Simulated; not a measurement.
# Nb: biaxial against axial strain

Aim: for Nb, strain the cell in the xy plane and along z independently.

Computed with an electronic-structure code (DFT PBEsol, scalar-relativistic, plane waves, PAW, unless a step's input says otherwise).

**1. The starting structure**

The structure is cubic, space group Fm-3m (No. 225). The conventional cell has a = 4.230 Å, b = 4.230 Å, c = 4.230 Å, α = 90.00°, β = 90.00°, γ = 90.00°. Nb (site symmetry m-3m) has 12 Nb at 2.99 Å in its first shell of neighbours.

As a file:

```
Nb
1.0
     0.00000    2.11500    2.11500
     2.11500    0.00000    2.11500
     2.11500    2.11500    0.00000
Nb
1
Direct
  0.00000 0.00000 0.00000
```

The cell is taken as given, not relaxed at this level.

**2. The reference cell**

Reference values: F = -4495.0960 eV; pressure -6.91 GPa; largest force 0.000 eV/Å; gap on the mesh none (metal). It was computed beforehand with the settings of the runs below.

**3. The scan: biaxial against axial strain**

The cell is strained by p along both x and y and by q along z, with fractional coordinates fixed.

**4. At p = -0.030, q = -0.030**

input.yaml

```yaml
crystal:
  lattice:
    - [0.0, 2.05155, 2.05155]
    - [2.05155, 0.0, 2.05155]
    - [2.05155, 2.05155, 0.0]
  atoms:
    - { symbol: Nb, position: [0.0, 0.0, 0.0] }
basis:
  ecutwfc: 420
kpoints:
  mp_grid: { grid: [20, 20, 20] }
hamiltonian:
  xc: pbesol
scf:
  occupations: { method: gaussian, width: 0.15 }
output:
  forces: true
  stress: true
  eigenvalues: true
```

On the command line:

```bash
dft run input.yaml --threads 1 --pin off --max-ram 2560MiB --backend cpu --events-out ev --progress --plain --runs-dir out
```

Output, shortened:

```text
Warning: RAYON_NUM_THREADS=1 ignored (pool sized by the plan → 1); use --threads N
[...]
Pseudopotentials: kind: paw
Pseudopotential: Nb, paw, valence charge 13, recommended cutoff 420 eV (normal), Nb.paw
Functional definition: PBEsol
[...]
Crystal: 1 atoms, lattice volume = 17.269 Å³
Basis set: ecut = 420 eV, 331 PW (Γ), exchange–correlation on 40×40×40 points (8 copies of the dense FFT grid, shifted against one another)
Bands: 11, of which v1, the nominal top of the filled ones, is band 7 counted from 1 (6 counted from 0)
Symmetry: 48 space group operations
Space group: Fm-3m (ITA 225), of the structure as read, at distance tolerance 2.6e-5 Å
k-points: 256 of 8000
[...]
SCF iter   6: F=-4495.089748 eV  HF=-4495.089748 eV  |F-HF|=3.91e-11  |Δ(HF+E_count)|=  6.61e-10  Δρ=1.02e-6  dr2=6.53e-11  ethr=1.68e-11  ⟨swp⟩=1.5  Hψ=8961  notcnv=0
[...]
SCF converged after 6 iterations
Free energy (F): -4495.089748 eV
[...]
E sigma→0 (E₀):  -4495.081695 eV
Entropy (-TS):   -0.016106 eV (-16.106 meV/atom)
Fermi energy:    18.920414 eV
[...]
--- Forces (eV/Å), atoms counted from 1 ---
  atom   1  Nb    -0.00000000     0.00000000     0.00000000
[...]
--- Stress (GPa, compression-positive) ---
        9.261842       0.000000       0.000000
        0.000000       9.261842       0.000000
        0.000000       0.000000       9.261842
  P = ⅓ Tr σ = 9.2618 GPa (92.618 kbar)
--- Band table (eV; the first three rows and the last of 256) ---
  k-point 0: bands = ["-35.6697", "-10.9156", "-10.9156", "-10.9156", "12.5169", "18.9489", "18.9489", "18.9489", "21.8624", "21.8624", "30.7463"]
[...]
```

It took 2.9 s on 1 thread of Arm Neoverse V1, shared host; peak memory 0.31 GiB.

**5. At p = -0.030, q = 0.000**

input.yaml, as its differences from that of step 4:

```diff
@@ -2,4 +2,4 @@
   lattice:
-    - [0.0, 2.05155, 2.05155]
-    - [2.05155, 0.0, 2.05155]
+    - [0.0, 2.05155, 2.115]
+    - [2.05155, 0.0, 2.115]
     - [2.05155, 2.05155, 0.0]
```

On the command line:

```bash
dft run input.yaml --threads 1 --pin off --max-ram 2560MiB --backend cpu --events-out ev --progress --plain --runs-dir out
```

Output, shortened:

```text
[...]
SCF converged after 6 iterations
Free energy (F): -4495.120900 eV
[...]
E sigma→0 (E₀):  -4495.112951 eV
Entropy (-TS):   -0.015899 eV (-15.899 meV/atom)
Fermi energy:    18.259009 eV
[...]
--- Forces (eV/Å), atoms counted from 1 ---
  atom   1  Nb     0.00000000     0.00000000     0.00000000
[...]
--- Stress (GPa, compression-positive) ---
        0.150023       0.000000       0.000000
        0.000000       0.150023      -0.000000
        0.000000       0.000000       9.047243
  P = ⅓ Tr σ = 3.1158 GPa (31.158 kbar)
--- Band table (eV; the first three rows and the last of 641) ---
  k-point 0: bands = ["-36.3496", "-11.6726", "-11.6621", "-11.6621", "11.9219", "18.0761", "18.4531", "18.4531", "20.8418", "21.3690", "30.0837"]
[...]
```

It took 7.3 s on 1 thread of Arm Neoverse V1, shared host; peak memory 0.39 GiB.

**6. p = -0.030, q = 0.030**

input.yaml, as its differences from that of step 5:

```diff
@@ -2,4 +2,4 @@
   lattice:
-    - [0.0, 2.05155, 2.115]
-    - [2.05155, 0.0, 2.115]
+    - [0.0, 2.05155, 2.17845]
+    - [2.05155, 0.0, 2.17845]
     - [2.05155, 2.05155, 0.0]
```

On the command line:

```bash
dft run input.yaml --threads 1 --pin off --max-ram 2560MiB --backend cpu --events-out ev --progress --plain --runs-dir out
```

Output, shortened:

```text
[...]
SCF converged after 6 iterations
Free energy (F): -4495.146854 eV
[...]
E sigma→0 (E₀):  -4495.138938 eV
Entropy (-TS):   -0.015832 eV (-15.832 meV/atom)
Fermi energy:    17.617960 eV
[...]
--- Forces (eV/Å), atoms counted from 1 ---
  atom   1  Nb    -0.00000000     0.00000000     0.00000000
[...]
--- Stress (GPa, compression-positive) ---
       -6.900567       0.000000       0.000000
        0.000000      -6.900567       0.000000
        0.000000       0.000000       6.141245
  P = ⅓ Tr σ = -2.5533 GPa (-25.533 kbar)
--- Band table (eV; the first three rows and the last of 641) ---
  k-point 0: bands = ["-36.9960", "-12.3912", "-12.3630", "-12.3630", "11.3678", "17.2621", "17.9938", "17.9938", "19.8657", "20.8888", "29.4760"]
[...]
```

Wall time 7.9 s (1 thread of Arm Neoverse V1, shared host); peak memory 0.4 GiB.

**7. p = 0.000, q = -0.030**

input.yaml, as its differences from that of step 6:

```diff
@@ -2,5 +2,5 @@
   lattice:
-    - [0.0, 2.05155, 2.17845]
-    - [2.05155, 0.0, 2.17845]
-    - [2.05155, 2.05155, 0.0]
+    - [0.0, 2.115, 2.05155]
+    - [2.115, 0.0, 2.05155]
+    - [2.115, 2.115, 0.0]
   atoms:
```

On the command line:

```bash
dft run input.yaml --threads 1 --pin off --max-ram 2560MiB --backend cpu --events-out ev --progress --plain --runs-dir out
```

Output, shortened:

```text
Warning: RAYON_NUM_THREADS=1 ignored (pool sized by the plan → 1); use --threads N
[...]
Pseudopotentials: kind: paw
Pseudopotential: Nb, paw, valence charge 13, recommended cutoff 420 eV (normal), Nb.paw
Functional definition: PBEsol
[...]
Crystal: 1 atoms, lattice volume = 18.354 Å³
Basis set: ecut = 420 eV, 339 PW (Γ), exchange–correlation on 40×40×40 points (8 copies of the dense FFT grid, shifted against one another)
[...]
Fermi energy:    17.618684 eV
[...]
--- Forces (eV/Å), atoms counted from 1 ---
  atom   1  Nb     0.00000000     0.00000000     0.00000000
[...]
--- Stress (GPa, compression-positive) ---
        0.643779       0.000000       0.000000
        0.000000       0.643779      -0.000000
        0.000000       0.000000      -8.130879
  P = ⅓ Tr σ = -2.2811 GPa (-22.811 kbar)
--- Band table (eV; the first three rows and the last of 641) ---
  k-point 0: bands = ["-37.0179", "-12.3978", "-12.3978", "-12.3976", "11.3502", "17.5948", "17.5948", "17.9506", "20.1382", "20.6103", "29.4200"]
[...]
```

It took 7.8 s on 1 thread of Arm Neoverse V1, shared host; peak memory 0.39 GiB.

**8. Point p = 0.000, q = 0.030**

input.yaml, as its differences from that of step 7:

```diff
@@ -2,4 +2,4 @@
   lattice:
-    - [0.0, 2.115, 2.05155]
-    - [2.115, 0.0, 2.05155]
+    - [0.0, 2.115, 2.17845]
+    - [2.115, 0.0, 2.17845]
     - [2.115, 2.115, 0.0]
```

On the command line:

```bash
dft run input.yaml --threads 1 --pin off --max-ram 2560MiB --backend cpu --events-out ev --progress --plain --runs-dir out
```

Output, shortened:

```text
[...]
SCF converged after 6 iterations
Free energy (F): -4495.072223 eV
[...]
E sigma→0 (E₀):  -4495.063638 eV
Entropy (-TS):   -0.017170 eV (-17.170 meV/atom)
Fermi energy:    16.411725 eV
[...]
--- Forces (eV/Å), atoms counted from 1 ---
  atom   1  Nb     0.00000000     0.00000000     0.00000000
[...]
--- Stress (GPa, compression-positive) ---
      -13.412179       0.000000       0.000000
        0.000000     -13.412179       0.000000
        0.000000      -0.000000      -6.840018
  P = ⅓ Tr σ = -11.2215 GPa (-112.215 kbar)
--- Band table (eV; the first three rows and the last of 641) ---
  k-point 0: bands = ["-38.2998", "-13.7908", "-13.7850", "-13.7850", "10.2885", "16.3194", "16.6545", "16.6545", "18.7641", "19.2130", "28.1492"]
[...]
```

Run time: 8.2 s. Hardware: 1 thread of Arm Neoverse V1, shared host; peak memory 0.4 GiB.

**9. At p = 0.030, q = -0.030**

input.yaml, as its differences from that of step 8:

```diff
@@ -2,5 +2,5 @@
   lattice:
-    - [0.0, 2.115, 2.17845]
-    - [2.115, 0.0, 2.17845]
-    - [2.115, 2.115, 0.0]
+    - [0.0, 2.17845, 2.05155]
+    - [2.17845, 0.0, 2.05155]
+    - [2.17845, 2.17845, 0.0]
   atoms:
```

On the command line:

```bash
dft run input.yaml --threads 1 --pin off --max-ram 2560MiB --backend cpu --events-out ev --progress --plain --runs-dir out
```

Output, shortened:

```text
[...]
SCF converged after 6 iterations
Free energy (F): -4495.098533 eV
[...]
E sigma→0 (E₀):  -4495.090128 eV
Entropy (-TS):   -0.016810 eV (-16.810 meV/atom)
Fermi energy:    16.401902 eV
[...]
--- Forces (eV/Å), atoms counted from 1 ---
  atom   1  Nb    -0.00000000     0.00000000     0.00000000
[...]
--- Stress (GPa, compression-positive) ---
       -7.371938       0.000000       0.000000
        0.000000      -7.371938       0.000000
        0.000000       0.000000     -19.918416
  P = ⅓ Tr σ = -11.5541 GPa (-115.541 kbar)
--- Band table (eV; the first three rows and the last of 641) ---
  k-point 0: bands = ["-38.2767", "-13.7638", "-13.7607", "-13.7607", "10.3045", "16.3643", "16.3643", "17.0105", "18.5724", "19.3996", "28.2068"]
[...]
```

Run time: 8.1 s. Hardware: 1 thread of Arm Neoverse V1, shared host; peak memory 0.4 GiB.

**10. Point p = 0.030, q = 0.000**

input.yaml, as its differences from that of step 9:

```diff
@@ -2,4 +2,4 @@
   lattice:
-    - [0.0, 2.17845, 2.05155]
-    - [2.17845, 0.0, 2.05155]
+    - [0.0, 2.17845, 2.115]
+    - [2.17845, 0.0, 2.115]
     - [2.17845, 2.17845, 0.0]
@@ -19 +19,5 @@
   eigenvalues: true
+  write_density: true
+  write_potential: true
+  elf: true
+  volumetric_format: npy
```

On the command line:

```bash
dft run input.yaml --threads 1 --pin off --max-ram 2560MiB --backend cpu --events-out ev --progress --plain --runs-dir out
```

Output, shortened:

```text
Warning: RAYON_NUM_THREADS=1 ignored (pool sized by the plan → 1); use --threads N
[...]
Pseudopotentials: kind: paw
Pseudopotential: Nb, paw, valence charge 13, recommended cutoff 420 eV (normal), Nb.paw
Functional definition: PBEsol
[...]
Crystal: 1 atoms, lattice volume = 20.074 Å³
Basis set: ecut = 420 eV, 395 PW (Γ), exchange–correlation on 48×48×48 points (8 copies of the dense FFT grid, shifted against one another)
[...]
Fermi energy:    15.838961 eV
[...]
--- Forces (eV/Å), atoms counted from 1 ---
  atom   1  Nb    -0.00000000    -0.00000000     0.00000000
[...]
--- Stress (GPa, compression-positive) ---
      -12.764998       0.000000       0.000000
        0.000000     -12.764998      -0.000000
        0.000000       0.000000     -19.168134
  P = ⅓ Tr σ = -14.8994 GPa (-148.994 kbar)
--- Band table (eV; the first three rows and the last of 641) ---
  k-point 0: bands = ["-38.9137", "-14.4471", "-14.4453", "-14.4453", "9.7953", "15.8807", "15.8807", "16.1964", "18.1276", "18.5314", "27.5425"]
[...]
```

It took 12 s on 1 thread of Arm Neoverse V1, shared host; peak memory 0.41 GiB.

Axes a, b and c in the maps are those of this run's conventional cell (a, b, c = 3.081, 3.081, 4.230 Å).

Density in a lattice plane of the grid's cell (edges 3.08 and 4.23 Å, at 0.000 of the third edge), which holds Nb.

Ten even steps from ' ' (0.15 e/Å³) to '@' (5.12 e/Å³):
```
@@@@@@##==::              ::==##@@@@
@@%%##++--..              ..--++##%%
++++==::..                  ..::==++
::::....                      ....::
                                    
                                    
                                    
                                    
                                    
                                    
                                    
                                    
                                    
                                    
                                    
::::....                      ....::
++++==::..                  ..::==++
@@%%##++--..              ..--++##%%
@@@@@@##==::              ::==##@@@@
%%@@@@%%==::              ::==%%@@@@
```
Columns run along the first of these edges and rows up along the second, over one cell in 18 and 20 even steps from the bottom left corner. Atoms in the plane (fractional): Nb at (0.00, 0.00).

ELF in the same plane.

Ten even steps from '0' (0.06) to '9' (0.76):
```
358996212321269985
899974223432247999
998753235653235789
554322356765322345
111123467776432111
111234567776543211
223445566666554432
555555544444555555
666554433333445566
666554332223345566
666554433333445566
555555544444555555
223445566666554432
111234567776543211
111123467776432111
554322356765322345
998753235653235789
899974223432247999
358996212321269985
027996312221369972
```
Columns run along the first of these edges and rows up along the second, over one cell in 18 and 20 even steps from the bottom left corner. Atoms in the plane (fractional): Nb at (0.00, 0.00).

Both are smooth fields of the valence electrons: close to the nuclei they are not physical.

Outside the cores ELF peaks at 0.62 between the atoms, 1.8 Å from Nb.

**11. p = 0.030, q = 0.030**

input.yaml

```yaml
crystal:
  lattice:
    - [0.0, 2.17845, 2.17845]
    - [2.17845, 0.0, 2.17845]
    - [2.17845, 2.17845, 0.0]
  atoms:
    - { symbol: Nb, position: [0.0, 0.0, 0.0] }
basis:
  ecutwfc: 420
kpoints:
  mp_grid: { grid: [20, 20, 20] }
hamiltonian:
  xc: pbesol
scf:
  occupations: { method: gaussian, width: 0.15 }
output:
  forces: true
  stress: true
  eigenvalues: true
```

On the command line:

```bash
dft run input.yaml --threads 1 --pin off --max-ram 2560MiB --backend cpu --events-out ev --progress --plain --runs-dir out
```

Output, shortened:

```text
[...]
SCF converged after 6 iterations
Free energy (F): -4494.955037 eV
[...]
E sigma→0 (E₀):  -4494.945727 eV
Entropy (-TS):   -0.018620 eV (-18.620 meV/atom)
Fermi energy:    15.291460 eV
[...]
--- Forces (eV/Å), atoms counted from 1 ---
  atom   1  Nb    -0.00000000     0.00000000    -0.00000000
[...]
--- Stress (GPa, compression-positive) ---
      -17.983105       0.000000       0.000000
        0.000000     -17.983105       0.000000
        0.000000      -0.000000     -17.983105
  P = ⅓ Tr σ = -17.9831 GPa (-179.831 kbar)
--- Band table (eV; the first three rows and the last of 256) ---
  k-point 0: bands = ["-39.5183", "-15.0911", "-15.0911", "-15.0911", "9.3202", "15.4352", "15.4352", "15.4352", "17.6924", "17.6924", "26.9357"]
[...]
```

Wall time 3.8 s (1 thread of Arm Neoverse V1, shared host); peak memory 0.33 GiB.

**12. p = -0.030, q = -0.015**

input.yaml, as its differences from that of step 11:

```diff
@@ -2,5 +2,5 @@
   lattice:
-    - [0.0, 2.17845, 2.17845]
-    - [2.17845, 0.0, 2.17845]
-    - [2.17845, 2.17845, 0.0]
+    - [0.0, 2.05155, 2.083275]
+    - [2.05155, 0.0, 2.083275]
+    - [2.05155, 2.05155, 0.0]
   atoms:
```

On the command line:

```bash
dft run input.yaml --threads 1 --pin off --max-ram 2560MiB --backend cpu --events-out ev --progress --plain --runs-dir out
```

Output, shortened:

```text
Warning: RAYON_NUM_THREADS=1 ignored (pool sized by the plan → 1); use --threads N
[...]
Pseudopotentials: kind: paw
Pseudopotential: Nb, paw, valence charge 13, recommended cutoff 420 eV (normal), Nb.paw
Functional definition: PBEsol
[...]
Crystal: 1 atoms, lattice volume = 17.536 Å³
Basis set: ecut = 420 eV, 331 PW (Γ), exchange–correlation on 40×40×40 points (8 copies of the dense FFT grid, shifted against one another)
[...]
Fermi energy:    18.586487 eV
[...]
--- Forces (eV/Å), atoms counted from 1 ---
  atom   1  Nb    -0.00000000     0.00000000     0.00000000
[...]
--- Stress (GPa, compression-positive) ---
        4.472398       0.000000       0.000000
        0.000000       4.472398       0.000000
        0.000000       0.000000       9.441451
  P = ⅓ Tr σ = 6.1287 GPa (61.287 kbar)
--- Band table (eV; the first three rows and the last of 641) ---
  k-point 0: bands = ["-36.0138", "-11.2992", "-11.2946", "-11.2946", "12.2140", "18.5049", "18.6961", "18.6961", "21.3468", "21.6142", "30.4075"]
[...]
```

It took 7 s on 1 thread of Arm Neoverse V1, shared host; peak memory 0.39 GiB.

**13. p = -0.030, q = 0.015**

input.yaml, as its differences from that of step 12:

```diff
@@ -2,4 +2,4 @@
   lattice:
-    - [0.0, 2.05155, 2.083275]
-    - [2.05155, 0.0, 2.083275]
+    - [0.0, 2.05155, 2.146725]
+    - [2.05155, 0.0, 2.146725]
     - [2.05155, 2.05155, 0.0]
```

On the command line:

```bash
dft run input.yaml --threads 1 --pin off --max-ram 2560MiB --backend cpu --events-out ev --progress --plain --runs-dir out
```

Output, shortened:

```text
[...]
SCF converged after 6 iterations
Free energy (F): -4495.135109 eV
[...]
E sigma→0 (E₀):  -4495.127292 eV
Entropy (-TS):   -0.015634 eV (-15.634 meV/atom)
Fermi energy:    17.936064 eV
[...]
--- Forces (eV/Å), atoms counted from 1 ---
  atom   1  Nb    -0.00000000     0.00000000     0.00000000
[...]
--- Stress (GPa, compression-positive) ---
       -3.623908       0.000000       0.000000
        0.000000      -3.623908       0.000000
        0.000000       0.000000       7.881234
  P = ⅓ Tr σ = 0.2111 GPa (2.111 kbar)
--- Band table (eV; the first three rows and the last of 641) ---
  k-point 0: bands = ["-36.6769", "-12.0365", "-12.0181", "-12.0181", "11.6400", "17.6621", "18.2193", "18.2193", "20.3480", "21.1272", "29.7730"]
[...]
```

Run time: 7.6 s. Hardware: 1 thread of Arm Neoverse V1, shared host; peak memory 0.39 GiB.

**14. p = -0.015, q = -0.030**

input.yaml, as its differences from that of step 13:

```diff
@@ -2,5 +2,5 @@
   lattice:
-    - [0.0, 2.05155, 2.146725]
-    - [2.05155, 0.0, 2.146725]
-    - [2.05155, 2.05155, 0.0]
+    - [0.0, 2.083275, 2.05155]
+    - [2.083275, 0.0, 2.05155]
+    - [2.083275, 2.083275, 0.0]
   atoms:
```

On the command line:

```bash
dft run input.yaml --threads 1 --pin off --max-ram 2560MiB --backend cpu --events-out ev --progress --plain --runs-dir out
```

Output, shortened:

```text
Warning: RAYON_NUM_THREADS=1 ignored (pool sized by the plan → 1); use --threads N
[...]
Pseudopotentials: kind: paw
Pseudopotential: Nb, paw, valence charge 13, recommended cutoff 420 eV (normal), Nb.paw
Functional definition: PBEsol
[...]
Crystal: 1 atoms, lattice volume = 17.808 Å³
Basis set: ecut = 420 eV, 331 PW (Γ), exchange–correlation on 40×40×40 points (8 copies of the dense FFT grid, shifted against one another)
[...]
Fermi energy:    18.258257 eV
[...]
--- Forces (eV/Å), atoms counted from 1 ---
  atom   1  Nb     0.00000000     0.00000000    -0.00000000
[...]
--- Stress (GPa, compression-positive) ---
        4.841109       0.000000       0.000000
        0.000000       4.841109       0.000000
        0.000000      -0.000000      -0.117103
  P = ⅓ Tr σ = 3.1884 GPa (31.884 kbar)
--- Band table (eV; the first three rows and the last of 641) ---
  k-point 0: bands = ["-36.3550", "-11.6725", "-11.6725", "-11.6709", "11.9173", "18.2557", "18.2557", "18.4417", "20.9791", "21.2318", "30.0685"]
[...]
```

Run time: 7.2 s. Hardware: 1 thread of Arm Neoverse V1, shared host; peak memory 0.39 GiB.

**15. p = -0.015, q = 0.000**

input.yaml, as its differences from that of step 14:

```diff
@@ -2,4 +2,4 @@
   lattice:
-    - [0.0, 2.083275, 2.05155]
-    - [2.083275, 0.0, 2.05155]
+    - [0.0, 2.083275, 2.115]
+    - [2.083275, 0.0, 2.115]
     - [2.083275, 2.083275, 0.0]
```

On the command line:

```bash
dft run input.yaml --threads 1 --pin off --max-ram 2560MiB --backend cpu --events-out ev --progress --plain --runs-dir out
```

Output, shortened:

```text
[...]
SCF converged after 6 iterations
Free energy (F): -4495.114659 eV
[...]
E sigma→0 (E₀):  -4495.106326 eV
Entropy (-TS):   -0.016665 eV (-16.665 meV/atom)
Fermi energy:    17.620407 eV
[...]
--- Forces (eV/Å), atoms counted from 1 ---
  atom   1  Nb    -0.00000000     0.00000000    -0.00000000
[...]
--- Stress (GPa, compression-positive) ---
       -3.640259       0.000000       0.000000
        0.000000      -3.640259      -0.000000
        0.000000      -0.000000       0.710941
  P = ⅓ Tr σ = -2.1899 GPa (-21.899 kbar)
--- Band table (eV; the first three rows and the last of 641) ---
  k-point 0: bands = ["-37.0236", "-12.4061", "-12.4031", "-12.4031", "11.3458", "17.5831", "17.7637", "17.7637", "20.2519", "20.4982", "29.4045"]
[...]
```

Wall time 7.7 s (1 thread of Arm Neoverse V1, shared host); peak memory 0.39 GiB.

**16. p = -0.015, q = 0.030**

input.yaml, as its differences from that of step 15:

```diff
@@ -2,4 +2,4 @@
   lattice:
-    - [0.0, 2.083275, 2.115]
-    - [2.083275, 0.0, 2.115]
+    - [0.0, 2.083275, 2.17845]
+    - [2.083275, 0.0, 2.17845]
     - [2.083275, 2.083275, 0.0]
```

On the command line:

```bash
dft run input.yaml --threads 1 --pin off --max-ram 2560MiB --backend cpu --events-out ev --progress --plain --runs-dir out
```

Output, shortened:

```text
[...]
SCF converged after 6 iterations
Free energy (F): -4495.115655 eV
[...]
E sigma→0 (E₀):  -4495.107470 eV
Entropy (-TS):   -0.016370 eV (-16.370 meV/atom)
Fermi energy:    17.003798 eV
[...]
--- Forces (eV/Å), atoms counted from 1 ---
  atom   1  Nb     0.00000000     0.00000000     0.00000000
[...]
--- Stress (GPa, compression-positive) ---
      -10.469177       0.000000       0.000000
        0.000000     -10.469177       0.000000
        0.000000       0.000000      -0.550127
  P = ⅓ Tr σ = -7.1628 GPa (-71.628 kbar)
--- Band table (eV; the first three rows and the last of 641) ---
  k-point 0: bands = ["-37.6584", "-13.1036", "-13.0888", "-13.0888", "10.8133", "16.7833", "17.3084", "17.3084", "19.3115", "20.0306", "28.7977"]
[...]
```

It took 7.8 s on 1 thread of Arm Neoverse V1, shared host; peak memory 0.4 GiB.

[end of part 1 of 2]
